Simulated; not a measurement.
# SnO₂ with one O vacancy: a line through a two-coordinate scan, part 2 of 2

How does the energy of SnO₂ with one O vacancy (11 atoms in the cell, cell charge +2) vary with shift of O7 across the path, along a normal, at path of O7 from its site (0) to the vacancy (1), 2.693 Å = 0.167?

DFT PBEsol+D3(BJ), scalar-relativistic, plane waves, PAW. Earlier steps stand in the parts before.

### Step 4. The run at (0.167, −0.6 Å)

input.yaml reads:

```yaml
crystal:
  lattice:
    - [3.2156683686, 1.8565669983, 4.110868686]
    - [-3.2156683686, 1.8565669983, 4.110868686]
    - [0.0, -3.7131339965, 4.110868686]
  atoms:
    - { symbol: Sn, position: [0.8647871667, 0.8647871667, 0.8647871667] }
    - { symbol: Sn, position: [0.3647871667, 0.3647871667, 0.8647871667] }
    - { symbol: Sn, position: [0.3647871667, 0.8647871667, 0.3647871667] }
    - { symbol: Sn, position: [0.8647871667, 0.3647871667, 0.3647871667] }
    - { symbol: O, position: [0.6190548989, 0.1190548989, 0.6190548989] }
    - { symbol: O, position: [0.6190548989, 0.6190548989, 0.1190548989] }
    - { symbol: O, position: [0.5730695242, 0.5393850101, 0.5393850101] }
    - { symbol: O, position: [0.1190548989, 0.1190548989, 0.1190548989] }
    - { symbol: O, position: [0.1105194344, 0.1105194344, 0.6105194344] }
    - { symbol: O, position: [0.1105194344, 0.6105194344, 0.1105194344] }
    - { symbol: O, position: [0.6105194344, 0.1105194344, 0.1105194344] }
total_charge: 2
basis:
  ecutwfc: 420
kpoints:
  mp_grid: { grid: [6, 6, 6] }
hamiltonian:
  xc: pbesol
  pseudopotentials: { kind: paw }
  dispersion: d3bj
scf:
  occupations: { method: gaussian, width: 0.05 }
output:
  forces: true
  stress: true
  eigenvalues: true
  write_density: true
  write_potential: true
  elf: true
  volumetric_format: npy
```

The run is started by

```bash
$ dft run input.yaml --threads 4 --pin off --max-ram 8192MiB --backend cpu --events-out ev --progress --plain --runs-dir out
```

Log:

```text
[... 38 lines left out ...]
SCF 1 converged in 13 iterations: F = -27740.268543 eV  dr2 = 3.24e-8
SCF converged after 13 iterations
Free energy (F): -27740.268543 eV
Harris-Foulkes:  -27740.268543 eV  (|F-HF|=3.10e-9)
Internal energy: -27740.268414 eV  (E = F + TS)
E sigma→0 (E₀):  -27740.268478 eV
Entropy (-TS):   -0.000129 eV (-0.012 meV/atom)
Fermi energy:    8.613181 eV
--- Per-component energies (eV) ---
  E_band       = -362.349047
  E_kinetic    = 1961.042524
  E_local      = -6514.506570  (includes V_loc(G=0)·N_el)
  E_nonlocal   = 225.829817
  E_hartree    = 3350.633384
  E_xc         = -1999.382372
  E_vxc        = -1009.452810  (∫ρ·V_xc dr)
  E_paw        = -17362.931275  (= ΣΔE_a)
  E_vpaw       = -1726.544929  (= ΣTr[D̂ρ^β])
  E_aug_tail   = 0.016652  (compensation charges beyond the density's cutoff)
  E_ewald      = -7400.254741
  E_disp       = -2.102208  (pairwise vdW)
  E_core_change = 1.386374  (= ΣΔE_core)
  E_smearing   = -0.000129  (= −TS)
  E_closure    = 0.000000  (closes the sum)
  E_deformation_potential = 33.359823  (in the stress; not in F)
  Σ components = -27740.268543   (vs F -27740.268543, Δ=0.00e0)
--- Forces (eV/Å), atoms counted from 1 ---
  atom   1  Sn    -2.80908835    -1.62182791     0.90713536
  atom   2  Sn     2.66710515    -3.83843744     0.60233410
  atom   3  Sn    -1.99063176     4.22899954     0.60233410
  atom   4  Sn     7.39531001     4.26968423    -3.52649011
  atom   5  O      2.41280923    -1.24712482    -1.40113076
  atom   6  O      0.12636283     2.71311650    -1.40113076
  atom   7  O     -8.96785198    -5.17759176     4.92219220
  atom   8  O     -0.10755306    -0.06209579    -0.26752772
  atom   9  O      1.12970616    -0.50459236    -0.16294187
  atom  10  O      0.12786328     1.23065041    -0.16294187
  atom  11  O      0.01594895     0.00920813    -0.11191098
  max |Σ_I F_I| component: 7.83e-5 eV/Å
--- Stress (GPa, compression-positive) ---
       22.291136       2.666289      -2.313362
        2.666289      19.212371      -1.335620
       -2.313362      -1.335620       2.348762
  P = ⅓ Tr σ = 14.6174 GPa (146.174 kbar)
--- Band table (eV; the first three rows and the last of 68) ---
  k-point 0: bands = ["-13.9084", "-12.4692", "-12.3947", "-12.0355", "-11.8678", "-11.8319", "-11.7122", "-11.6388", "-11.6137", "-11.5750", "-11.5672", "-11.5207", "-11.4662", "-11.3542", "-11.3275", "-11.3220", "-11.2620", "-11.2611", "-11.1603", "-11.0827", "-9.9759", "-9.5013", "-9.0247", "-8.3232", "-7.1000", "-6.7344", "-6.5902", "0.1156", "1.0016", "1.7562", "3.2484", "3.2818", "3.4569", "3.9546", "4.1267", "4.5471", "5.0699", "6.3931", "6.4843", "6.8998", "7.1205", "7.4211", "7.6443", "7.7701", "7.8056", "7.9393", "8.0706", "8.4269", "8.6838", "12.1284", "12.3480", "12.6178", "13.9169", "14.1743", "15.2363", "15.3260", "16.1999", "16.5349", "17.7010"]
  k-point 1: bands = ["-13.8840", "-12.4283", "-12.3607", "-12.0643", "-11.8584", "-11.8309", "-11.7046", "-11.6440", "-11.6116", "-11.5880", "-11.5806", "-11.5476", "-11.4857", "-11.3734", "-11.3417", "-11.3323", "-11.3090", "-11.2636", "-11.1717", "-11.1036", "-9.9356", "-9.4273", "-9.0095", "-8.2624", "-7.1338", "-6.7838", "-6.6317", "0.1708", "1.0859", "1.8588", "3.2115", "3.3972", "3.5923", "3.8796", "4.0915", "4.5976", "5.0210", "5.9898", "6.3480", "6.9269", "7.0187", "7.3764", "7.6423", "7.6763", "7.8055", "8.0309", "8.2015", "8.4101", "8.6962", "11.9752", "12.3189", "12.8792", "13.9981", "14.3859", "15.0427", "15.4664", "16.4439", "16.5975", "17.7626"]
  k-point 2: bands = ["-13.8320", "-12.3279", "-12.2732", "-12.1495", "-11.8441", "-11.8040", "-11.7301", "-11.6512", "-11.6306", "-11.6208", "-11.6018", "-11.5874", "-11.5158", "-11.4948", "-11.3622", "-11.3419", "-11.3234", "-11.2634", "-11.1894", "-11.1444", "-9.8333", "-9.4027", "-8.8968", "-8.1062", "-7.2348", "-6.8754", "-6.7274", "0.2776", "1.2539", "2.1920", "3.0614", "3.4739", "3.6827", "3.8979", "4.3389", "4.6580", "4.9832", "5.3761", "6.0363", "6.5374", "6.8972", "7.1034", "7.6085", "7.7069", "7.8065", "8.0357", "8.2254", "8.5243", "9.1579", "11.4331", "12.3460", "13.3898", "14.1291", "14.6411", "15.0915", "15.8795", "16.1966", "17.0261", "17.9022"]
  k-point 67: bands = ["-13.9076", "-12.4751", "-12.3927", "-12.0434", "-11.8729", "-11.8321", "-11.7104", "-11.6457", "-11.6103", "-11.5845", "-11.5689", "-11.5195", "-11.4691", "-11.3551", "-11.3268", "-11.3259", "-11.2639", "-11.2615", "-11.1600", "-11.0840", "-9.7749", "-9.3666", "-8.9177", "-8.4627", "-7.3698", "-6.9517", "-6.7193", "0.1786", "1.4377", "2.2876", "3.6495", "3.7616", "3.8493", "4.2183", "4.4745", "4.8604", "5.3569", "6.0542", "6.1685", "6.2345", "6.4698", "6.7884", "6.9928", "7.0611", "7.1341", "7.3356", "7.4291", "7.9134", "9.5658", "12.2279", "12.3108", "12.9059", "14.4253", "14.6120", "15.8950", "16.6101", "16.6382", "17.0499", "17.5011"]
```

Run time: 56 s. Hardware: 4 threads of Arm Neoverse N1, shared host; peak memory 0.74 GiB.

The maps below are laid out on this run's own conventional cell (a, b, c = 9.021, 6.431, 5.540 Å).

Density in a lattice plane of the grid's cell (edges 9.02 and 5.54 Å, at 0.250 of the third edge), which holds Sn and O.

Values in e/Å³, 8 rows by 12 columns:
```
 0.08  0.09  0.20  0.50  6.03  2.54  0.08  0.09  0.20  0.50  6.03  2.54
 0.09  1.24  2.91  0.64  1.06  0.19  0.09  1.24  2.91  0.64  1.06  0.19
 0.43 11.43  5.57  0.20  0.09  0.13  0.43 11.43  5.57  0.20  0.09  0.13
 0.63  2.05  0.36  0.07  0.58  1.68  0.63  2.05  0.36  0.07  0.58  1.68
 0.24  0.12  0.05  0.22  5.41  3.82  0.24  0.12  0.05  0.22  5.41  3.82
 0.06  0.02  0.02  0.25  1.33  0.41  0.06  0.02  0.02  0.25  1.33  0.41
 0.06  0.01  0.02  0.09  0.20  0.21  0.06  0.01  0.02  0.09  0.20  0.21
 0.12  0.02  0.04  0.12  1.03  1.67  0.12  0.02  0.04  0.12  1.03  1.67
```
Columns run along the first of these edges and rows up along the second, over one cell in 12 and 8 even steps from the bottom left corner. Atoms in the plane (fractional): Sn at (0.11, 0.64), Sn at (0.61, 0.64), O at (0.87, 0.38), O at (0.37, 0.38), O at (0.86, 0.89), O at (0.36, 0.89).

ELF in the same plane.

Ten even steps from ' ' (0.00) to '@' (0.86):
```
--    ......==%%##++@@@@--    ......==%%##++@@@@
    ..::::::++@@##%%@@**    ..::::::++@@##%%@@**
  ::::....::==%%@@@@++    ::::....::==%%@@@@++  
..::      ::::--::    ....::      ::::--::    ..
::..    ..::..  ..==++==::..    ..::..  ..==++==
::::::::::    ==@@@@@@%%::::::::::    ==@@@@@@%%
::......    ==@@@@++%%%%::......    ==@@@@++%%%%
..        ..##@@##**@@**..        ..##@@##**@@**
          ::**%%%%%%++..          ::**%%%%%%++..
            ::----....              ::----....  
..            ....--++==..            ....--++==
==          ..==%%@@@@%%==          ..==%%@@@@%%
```
Columns run along the first of these edges and rows up along the second, over one cell in 24 and 12 even steps from the bottom left corner. Atoms in the plane (fractional): Sn at (0.11, 0.64), Sn at (0.61, 0.64), O at (0.87, 0.38), O at (0.37, 0.38), O at (0.86, 0.89), O at (0.36, 0.89).

Both are smooth fields of the valence electrons: close to the nuclei they are not physical.

Outside the cores ELF peaks at 0.89 beside O, off the lines to its neighbours, 0.6 Å from O; 0.88 in the shell around O, 0.6 Å from O.

### Step 5. Point (0.167, −0.3 Å)

Changes to input.yaml since step 4:

```diff
@@ -12,3 +12,3 @@
     - { symbol: O, position: [0.6190548989, 0.6190548989, 0.1190548989] }
-    - { symbol: O, position: [0.5730695242, 0.5393850101, 0.5393850101] }
+    - { symbol: O, position: [0.5508309102, 0.5756636532, 0.5756636532] }
     - { symbol: O, position: [0.1190548989, 0.1190548989, 0.1190548989] }
```

The run is started by

```bash
$ dft run input.yaml --threads 4 --pin off --max-ram 8192MiB --backend cpu --events-out ev --progress --plain --runs-dir out
```

Log, cut to the lines that bear on the results:

```text
Warning: RAYON_NUM_THREADS=4 ignored (pool sized by the plan → 4); use --threads N
[...]
Pseudopotentials: kind: paw
Pseudopotential: Sn, paw, valence charge 14, recommended cutoff 420 eV (normal), Sn.paw
Pseudopotential: O, paw, valence charge 6, recommended cutoff 420 eV (normal), O.paw
Functional definition: PBEsol
[...]
Crystal: 11 atoms, lattice volume = 147.254 Å³
[...]
  atom   5  O      1.29047378    -0.30135762    -0.64321564
  atom   6  O      0.38425354     1.26826189    -0.64321564
  atom   7  O     -0.61858021    -0.35713745     3.41032881
  atom   8  O     -0.08174417    -0.04719502    -0.25910883
[...]
--- Stress (GPa, compression-positive) ---
       13.431673      -1.964181      -0.069227
       -1.964181      15.699714      -0.039968
       -0.069227      -0.039968       1.495525
  P = ⅓ Tr σ = 10.2090 GPa (102.090 kbar)
--- Band table (eV; the first three rows and the last of 68) ---
[...]
```

Wall time 50 s (4 threads of Arm Neoverse N1, shared host); peak memory 0.74 GiB.

### Step 6. Changed: xc_grid 4, xc revpbe, ecutwfc left out

Changes to input.yaml since step 5:

```diff
@@ -19,3 +19,3 @@
 basis:
-  ecutwfc: 420
+  xc_grid: 4
 kpoints:
@@ -23,3 +23,3 @@
 hamiltonian:
-  xc: pbesol
+  xc: revpbe
   pseudopotentials: { kind: paw }
@@ -30,7 +30,3 @@
   forces: true
+  eigenvalues: true
   stress: true
-  eigenvalues: true
-  write_density: true
-  write_potential: true
-  elf: true
-  volumetric_format: npy
```

The run is started by

```bash
$ dft run input.yaml --threads 4 --pin off --max-ram 8192MiB --backend cpu --events-out ev --progress --plain --runs-dir out
```

Log, cut to the lines that bear on the results:

```text
Warning: RAYON_NUM_THREADS=4 ignored (pool sized by the plan → 4); use --threads N
[...]
Pseudopotentials: kind: paw
Pseudopotential: Sn, paw, valence charge 14, recommended cutoff 420 eV (normal), Sn.paw
Pseudopotential: O, paw, valence charge 6, recommended cutoff 420 eV (normal), O.paw
Functional definition: revPBE
[...]
Crystal: 11 atoms, lattice volume = 147.254 Å³
[...]
  atom   5  O      1.35576065    -0.32189956    -0.99838418
  atom   6  O      0.39910713     1.33507295    -0.99838418
  atom   7  O     -0.62857686    -0.36290902     3.78231658
  atom   8  O     -0.08852044    -0.05110730    -0.55937819
[...]
--- Stress (GPa, compression-positive) ---
       19.580622      -2.083688      -0.041704
       -2.083688      21.986657      -0.024078
       -0.041704      -0.024078       4.847068
  P = ⅓ Tr σ = 15.4714 GPa (154.714 kbar)
--- Band table (eV; the first three rows and the last of 68) ---
[...]
```

It took 39 s on 4 threads of Arm Neoverse N1, shared host; peak memory 0.83 GiB.

| run | ending | energy change | pressure (GPa) | gap (eV) | force (eV/Å) | cycles | time |
| --- | --- | --- | --- | --- | --- | --- | --- |
| step 5 | converged | - | 10.2 | 0.16 | 5.95 | 13 | 50 s |
| variant | converged | not comparable | 15.5 | 0.17 | 6.01 | 13 | 39 s |

After a change of functional the difference of the totals has no physical meaning; the pressure goes from 10.2 to 15.5 GPa and the largest force goes from 5.95 to 6.01 eV/Å. The numerical grids changed too.

### Step 7. The run at (0.167, 0.0 Å)

Changes to input.yaml since step 5:

```diff
@@ -12,3 +12,3 @@
     - { symbol: O, position: [0.6190548989, 0.6190548989, 0.1190548989] }
-    - { symbol: O, position: [0.5508309102, 0.5756636532, 0.5756636532] }
+    - { symbol: O, position: [0.5285922963, 0.6119422963, 0.6119422963] }
     - { symbol: O, position: [0.1190548989, 0.1190548989, 0.1190548989] }
@@ -32,5 +32 @@
   eigenvalues: true
-  write_density: true
-  write_potential: true
-  elf: true
-  volumetric_format: npy
```

The run is started by

```bash
$ dft run input.yaml --threads 4 --pin off --max-ram 8192MiB --backend cpu --events-out ev --progress --plain --runs-dir out
```

Log, cut to the lines that bear on the results:

```text
[...]
SCF converged after 13 iterations
Free energy (F): -27742.539345 eV
[...]
E sigma→0 (E₀):  -27742.539305 eV
Entropy (-TS):   -0.000079 eV (-0.007 meV/atom)
Fermi energy:    8.602724 eV
[...]
--- Forces (eV/Å), atoms counted from 1 ---
  atom   1  Sn    -2.74684822    -1.58589356     1.65958757
  atom   2  Sn     3.03729980    -5.68456406    -0.43275829
  atom   3  Sn    -3.40432699     5.47266081    -0.43275829
[...]
  atom   5  O      0.45577840     0.23728639    -0.16916356
  atom   6  O      0.43338524     0.27607248    -0.16916356
  atom   7  O      1.80722766     1.04340337     2.73184757
  atom   8  O     -0.10233239    -0.05908163    -0.21950105
[...]
--- Stress (GPa, compression-positive) ---
       10.631742      -3.036734       1.618295
       -3.036734      14.138260       0.934323
        1.618295       0.934323       1.157300
  P = ⅓ Tr σ = 8.6424 GPa (86.424 kbar)
--- Band table (eV; the first three rows and the last of 68) ---
[...]
```

Wall time 37 s (4 threads of Arm Neoverse N1, shared host); peak memory 0.71 GiB.

### Step 8. The run at (0.167, 0.3 Å)

Changes to input.yaml since step 7:

```diff
@@ -12,3 +12,3 @@
     - { symbol: O, position: [0.6190548989, 0.6190548989, 0.1190548989] }
-    - { symbol: O, position: [0.5285922963, 0.6119422963, 0.6119422963] }
+    - { symbol: O, position: [0.5063536824, 0.6482209394, 0.6482209394] }
     - { symbol: O, position: [0.1190548989, 0.1190548989, 0.1190548989] }
```

The run is started by

```bash
$ dft run input.yaml --threads 4 --pin off --max-ram 8192MiB --backend cpu --events-out ev --progress --plain --runs-dir out
```

Log, cut to the lines that bear on the results:

```text
[...]
SCF converged after 12 iterations
Free energy (F): -27742.529108 eV
[...]
E sigma→0 (E₀):  -27742.529031 eV
Entropy (-TS):   -0.000154 eV (-0.014 meV/atom)
Fermi energy:    8.583761 eV
[...]
--- Forces (eV/Å), atoms counted from 1 ---
  atom   1  Sn    -2.54427825    -1.46893973     1.98922637
  atom   2  Sn     3.04591564    -4.76495739    -0.44713772
  atom   3  Sn    -2.60361632     5.02031902    -0.44713772
[...]
  atom   5  O     -0.13259427     0.54689370     0.11512326
  atom   6  O      0.40732670    -0.38827685     0.11512326
  atom   7  O      1.83838026     1.06138934     1.66074396
  atom   8  O     -0.13523698    -0.07807911    -0.18213145
[...]
--- Stress (GPa, compression-positive) ---
        9.326609      -1.802259       1.955018
       -1.802259      11.407678       1.128730
        1.955018       1.128730       0.543107
  P = ⅓ Tr σ = 7.0925 GPa (70.925 kbar)
--- Band table (eV; the first three rows and the last of 68) ---
[...]
```

Run time: 35 s. Hardware: 4 threads of Arm Neoverse N1, shared host; peak memory 0.72 GiB.

### Step 9. Point (0.167, 0.6 Å)

Changes to input.yaml since step 8:

```diff
@@ -12,3 +12,3 @@
     - { symbol: O, position: [0.6190548989, 0.6190548989, 0.1190548989] }
-    - { symbol: O, position: [0.5063536824, 0.6482209394, 0.6482209394] }
+    - { symbol: O, position: [0.4841150685, 0.6844995825, 0.6844995825] }
     - { symbol: O, position: [0.1190548989, 0.1190548989, 0.1190548989] }
```

The run is started by

```bash
$ dft run input.yaml --threads 4 --pin off --max-ram 8192MiB --backend cpu --events-out ev --progress --plain --runs-dir out
```

Log, cut to the lines that bear on the results:

```text
[...]
SCF converged after 13 iterations
Free energy (F): -27742.254819 eV
[...]
E sigma→0 (E₀):  -27742.254698 eV
Entropy (-TS):   -0.000241 eV (-0.022 meV/atom)
Fermi energy:    8.564784 eV
[...]
--- Forces (eV/Å), atoms counted from 1 ---
  atom   1  Sn    -2.28209357    -1.31756734     2.22834708
  atom   2  Sn     2.60533486    -3.20688234     0.23862129
  atom   3  Sn    -1.47457414     3.85972734     0.23862129
[...]
  atom   5  O     -0.54137285     0.73600637     0.29669327
  atom   6  O      0.36671378    -0.83684582     0.29669327
  atom   7  O      1.58077124     0.91265870    -0.37598665
  atom   8  O     -0.16009185    -0.09242907    -0.15012578
[...]
--- Stress (GPa, compression-positive) ---
        8.762647       0.552557       1.747017
        0.552557       8.124609       1.008641
        1.747016       1.008640      -1.403415
  P = ⅓ Tr σ = 5.1613 GPa (51.613 kbar)
--- Band table (eV; the first three rows and the last of 68) ---
[...]
```

It took 39 s on 4 threads of Arm Neoverse N1, shared host; peak memory 0.71 GiB.

### Step 10. Point (0.167, 0.9 Å)

Changes to input.yaml since step 9:

```diff
@@ -12,3 +12,3 @@
     - { symbol: O, position: [0.6190548989, 0.6190548989, 0.1190548989] }
-    - { symbol: O, position: [0.4841150685, 0.6844995825, 0.6844995825] }
+    - { symbol: O, position: [0.4618764545, 0.7207782256, 0.7207782256] }
     - { symbol: O, position: [0.1190548989, 0.1190548989, 0.1190548989] }
@@ -32 +32,5 @@
   eigenvalues: true
+  write_density: true
+  write_potential: true
+  elf: true
+  volumetric_format: npy
```

The run is started by

```bash
$ dft run input.yaml --threads 4 --pin off --max-ram 8192MiB --backend cpu --events-out ev --progress --plain --runs-dir out
```

Log, cut to the lines that bear on the results:

```text
Warning: RAYON_NUM_THREADS=4 ignored (pool sized by the plan → 4); use --threads N
[...]
Pseudopotentials: kind: paw
Pseudopotential: Sn, paw, valence charge 14, recommended cutoff 420 eV (normal), Sn.paw
Pseudopotential: O, paw, valence charge 6, recommended cutoff 420 eV (normal), O.paw
Functional definition: PBEsol
[...]
Crystal: 11 atoms, lattice volume = 147.254 Å³
[...]
  atom   5  O     -0.83927108     0.87107235     0.44755058
  atom   6  O      0.33473524    -1.16236625     0.44755058
  atom   7  O      1.94637955     1.12374276    -2.64913309
  atom   8  O     -0.16756147    -0.09674166    -0.11946089
[...]
--- Stress (GPa, compression-positive) ---
        9.012594       2.366380       2.069875
        2.366380       6.280134       1.195043
        2.069875       1.195043      -4.316798
  P = ⅓ Tr σ = 3.6586 GPa (36.586 kbar)
--- Band table (eV; the first three rows and the last of 68) ---
[...]
```

Wall time 48 s (4 threads of Arm Neoverse N1, shared host); peak memory 0.74 GiB.

### Step 11. What came out

What follows sums up all 2 parts.

```
shift of O7 across the path, along a normal (Å)  step  energy (eV)  slope (eV per Å)  band gap on the k-mesh (eV)  largest force on an atom (eV/Å)
                                           −0.9     3         7.93             −28.8                        0.000                             34.8
                                           −0.6     4         2.27             −10.9                        0.143                             11.5
                                           −0.3     5         0.40              −2.9                        0.158                              5.9
                                            0.0     7         0.00              −0.4                        0.151                              6.5
                                            0.3     8        0.010               0.4                        0.123                              5.7
                                            0.6     9         0.28               1.6                        0.100                              4.1
                                            0.9    10         1.03               3.5                        0.092                              3.5
```

Energies count from the lowest point of the line. Slopes come from the forces (and the stress, where the cell changes), not from differences of energies.

| run | outcome |
| --- | --- |
| step 6, run with xc_grid 4, xc revpbe, ecutwfc left out (against step 5) | converged; the pressure goes from 10.2 to 15.5 GPa; the largest force goes from 5.95 to 6.01 eV/Å |

The lowest point of the line is at 0.0 Å. The highest point computed, at −0.9 Å, lies 7.93 eV above the lowest. The gap on the mesh reads zero on part of the line; semilocal functionals close small gaps early. This is one cut through a surface in two coordinates; the map's lowest point lies off it. The cell is charged and small, and no correction for images or background is made. The gap on the mesh closes on part of the grid. Where forces pass 15 eV/Å atoms stand far too close, the PAW spheres overlap strongly and those numbers are rough.
